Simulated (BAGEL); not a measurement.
# AsH3 (arsine): HF/6-31G(d) (density fitting with qzvpp-jkfit, spherical functions)

Aim: the vertical ionisation energy of AsH3 (arsine) at HF/6-31G* (density fitting with qzvpp-jkfit, spherical functions), from 2 runs. 

The results are computed with BAGEL 1.2.2.

12 further runs of the same task are left out: 1 that didn't finish, 11 set aside as unsound or not needed.

**Measured values to compare with.**

NIST CCCBDB quotes, for the gas: dipole moment 0.2 D.

The results are compared with them further down.

### 1 The system as given

The species is AsH3 (4 atoms), meant as a singlet with charge 0. As SMILES, `[AsH3]`. The coordinates come from a PBE0-D4/def2-TZVP relaxation.

Bond lengths: As1–H2 1.522 Å, As1–H3 1.522 Å, As1–H4 1.522 Å. Angles: H2–As1–H3 92.0°, H2–As1–H4 92.0°, H3–As1–H4 92.0°.

### 2 The energy at HF/6-31G(d) (density fitting with qzvpp-jkfit, spherical functions)

input.json reads:

```json
{ "bagel": [

{
  "title": "molecule",
  "basis": "6-31gs.json",
  "df_basis": "qzvpp-jkfit",
  "angstrom": true,
  "geometry": [
    { "atom": "As", "xyz": [      -0.215800,       0.487600,      -0.346000 ] },
    { "atom": "H", "xyz": [       0.349900,       0.630300,       1.059400 ] },
    { "atom": "H", "xyz": [      -1.068000,      -0.705500,       0.061100 ] },
    { "atom": "H", "xyz": [       0.933900,      -0.412500,      -0.774500 ] }
  ]
},

{
  "title": "hf",
  "charge": 0
},

{
  "title": "print",
  "file": "orbitals.molden",
  "orbitals": true
}

]}
```

The basis set 6-31G* is read from a file made from the Basis Set Exchange's data (not shown).

Run with:

```console
$ BAGEL_NUM_THREADS=1 BAGEL input.json > input.out
```

Standard output:

```text
* using 1 threads per process

  ===============================================================
  ===============================================================

  *** Geometry ***

  { "atom" : "As", "xyz" : [     -0.407803,      0.921430,     -0.653845 ] },
  { "atom" : "H", "xyz" : [      0.661215,      1.191094,      2.001976 ] },
  { "atom" : "H", "xyz" : [     -2.018228,     -1.333202,      0.115462 ] },
  { "atom" : "H", "xyz" : [      1.764815,     -0.779512,     -1.463593 ] },

  Number of auxiliary basis functions:      320

  Since a DF basis is specified, we compute 2- and 3-index integrals:
    o Being stored without compression. Storage requirement is 0.004 GB

  Number of basis functions:       38
  Number of electrons      :       36

    * METHOD: MOLECULE                             0.07

  *** RHF ***

  === Nuclear Repulsion ===
    35.1531779366

      * DIIS with orbital gradients will be used.

  === RHF iteration (6-31gs.json) ===
      0      -2235.60667004          0.01067866           0.01
      1      -2235.62451643          0.00422455           0.01
      2      -2235.62650301          0.00153098           0.01
      3      -2235.62690202          0.00020452           0.01
      4      -2235.62691967          0.00004262           0.01
      5      -2235.62692060          0.00000535           0.01
      6      -2235.62692062          0.00000119           0.01
      7      -2235.62692062          0.00000013           0.01
      8      -2235.62692062          0.00000003           0.01
      9      -2235.62692062          0.00000001           0.01
    * SCF iteration converged.

    * Permanent dipole moment:
           (   -0.065016,     0.146973,    -0.104285) a.u.

    * METHOD: HF                                   0.19

    * METHOD: PRINT                                0.00

  ===============================================================
```

Run time: 0.38 s. Hardware: 1 thread of Arm Neoverse V2, shared host.

### 3 The doublet cation

hf.json reads:

```json
{ "bagel": [

{
  "title": "molecule",
  "basis": "6-31gs.json",
  "df_basis": "qzvpp-jkfit",
  "angstrom": true,
  "geometry": [
    { "atom": "As", "xyz": [   -0.215800,    0.487600,   -0.346000 ] },
    { "atom": "H", "xyz": [    0.349900,    0.630300,    1.059400 ] },
    { "atom": "H", "xyz": [   -1.068000,   -0.705500,    0.061100 ] },
    { "atom": "H", "xyz": [    0.933900,   -0.412500,   -0.774500 ] }
  ]
},
{
  "title": "uhf",
  "charge": 1,
  "nopen": 1
},
{
  "title": "print",
  "file": "orbitals.molden",
  "orbitals": true
}

]}
```

The basis set 6-31G* is read from a file made from the Basis Set Exchange's data (not shown).

Run with:

```console
$ BAGEL_NUM_THREADS=1 BAGEL hf.json > hf.out
```

Standard output:

```text
* using 1 threads per process

  ===============================================================
  ===============================================================

  *** Geometry ***

  { "atom" : "As", "xyz" : [     -0.407803,      0.921430,     -0.653845 ] },
  { "atom" : "H", "xyz" : [      0.661215,      1.191094,      2.001976 ] },
  { "atom" : "H", "xyz" : [     -2.018228,     -1.333202,      0.115462 ] },
  { "atom" : "H", "xyz" : [      1.764815,     -0.779512,     -1.463593 ] },

  Number of auxiliary basis functions:      320

  Since a DF basis is specified, we compute 2- and 3-index integrals:
    o Being stored without compression. Storage requirement is 0.004 GB

  Number of basis functions:       38
  Number of electrons      :       36

    * METHOD: MOLECULE                             0.07

  *** Open-shell HF ***

  === Nuclear Repulsion ===
    35.1531779366

      * DIIS with orbital gradients will be used.

  === UHF iteration (6-31gs.json) ===
      0      -2235.23966483          0.01980968           0.02
      1      -2235.27671355          0.00623043           0.02
      2      -2235.27944799          0.00213788           0.02
      3      -2235.27986456          0.00099795           0.02
      4      -2235.27991587          0.00023364           0.02
      5      -2235.27992319          0.00005724           0.02
      6      -2235.27992451          0.00002438           0.02
      7      -2235.27992520          0.00001019           0.02
      8      -2235.27992551          0.00000373           0.02
      9      -2235.27992558          0.00000124           0.02
     10      -2235.27992559          0.00000027           0.02
     11      -2235.27992559          0.00000010           0.02
     12      -2235.27992559          0.00000001           0.02
     13      -2235.27992559          0.00000000           0.02
    * SCF iteration converged.

    * S^2 (UHF) is 0.7534

    * Permanent dipole moment:
           (   -0.022632,     0.051140,    -0.036280) a.u.

    * METHOD: UHF                                  0.36

    * METHOD: PRINT                                0.00

  ===============================================================
```

Wall time 0.56 s (1 thread of Arm Neoverse V2, shared host).

### 4 Outcome

At HF/6-31G* (density fitting with qzvpp-jkfit, spherical functions):

| quantity | value |
| --- | --- |
| singlet AsH3: total energy | -2235.62692 Eh |
| singlet AsH3: dipole moment | 0.49 D |
| singlet AsH3: HOMO energy | -10.35 eV |
| singlet AsH3: LUMO energy | 4.04 eV |
| singlet AsH3: HOMO–LUMO gap | 14.39 eV |
| doublet cation: total energy | -2235.27993 Eh |
| doublet cation: ⟨S²⟩ | 0.753 |
| vertical ionisation energy (to the doublet cation) | 9.442 eV |

Removing an electron at fixed nuclei costs 9.44 eV (218 kcal/mol). −ε(HOMO) before ionisation, 10.35 eV, is 0.91 eV above this ionisation energy. At HF/6-31G*: Experiment gives 0.20 D for the dipole moment (NIST CCCBDB), so the computed value is 0.29 D (143 %) too high.
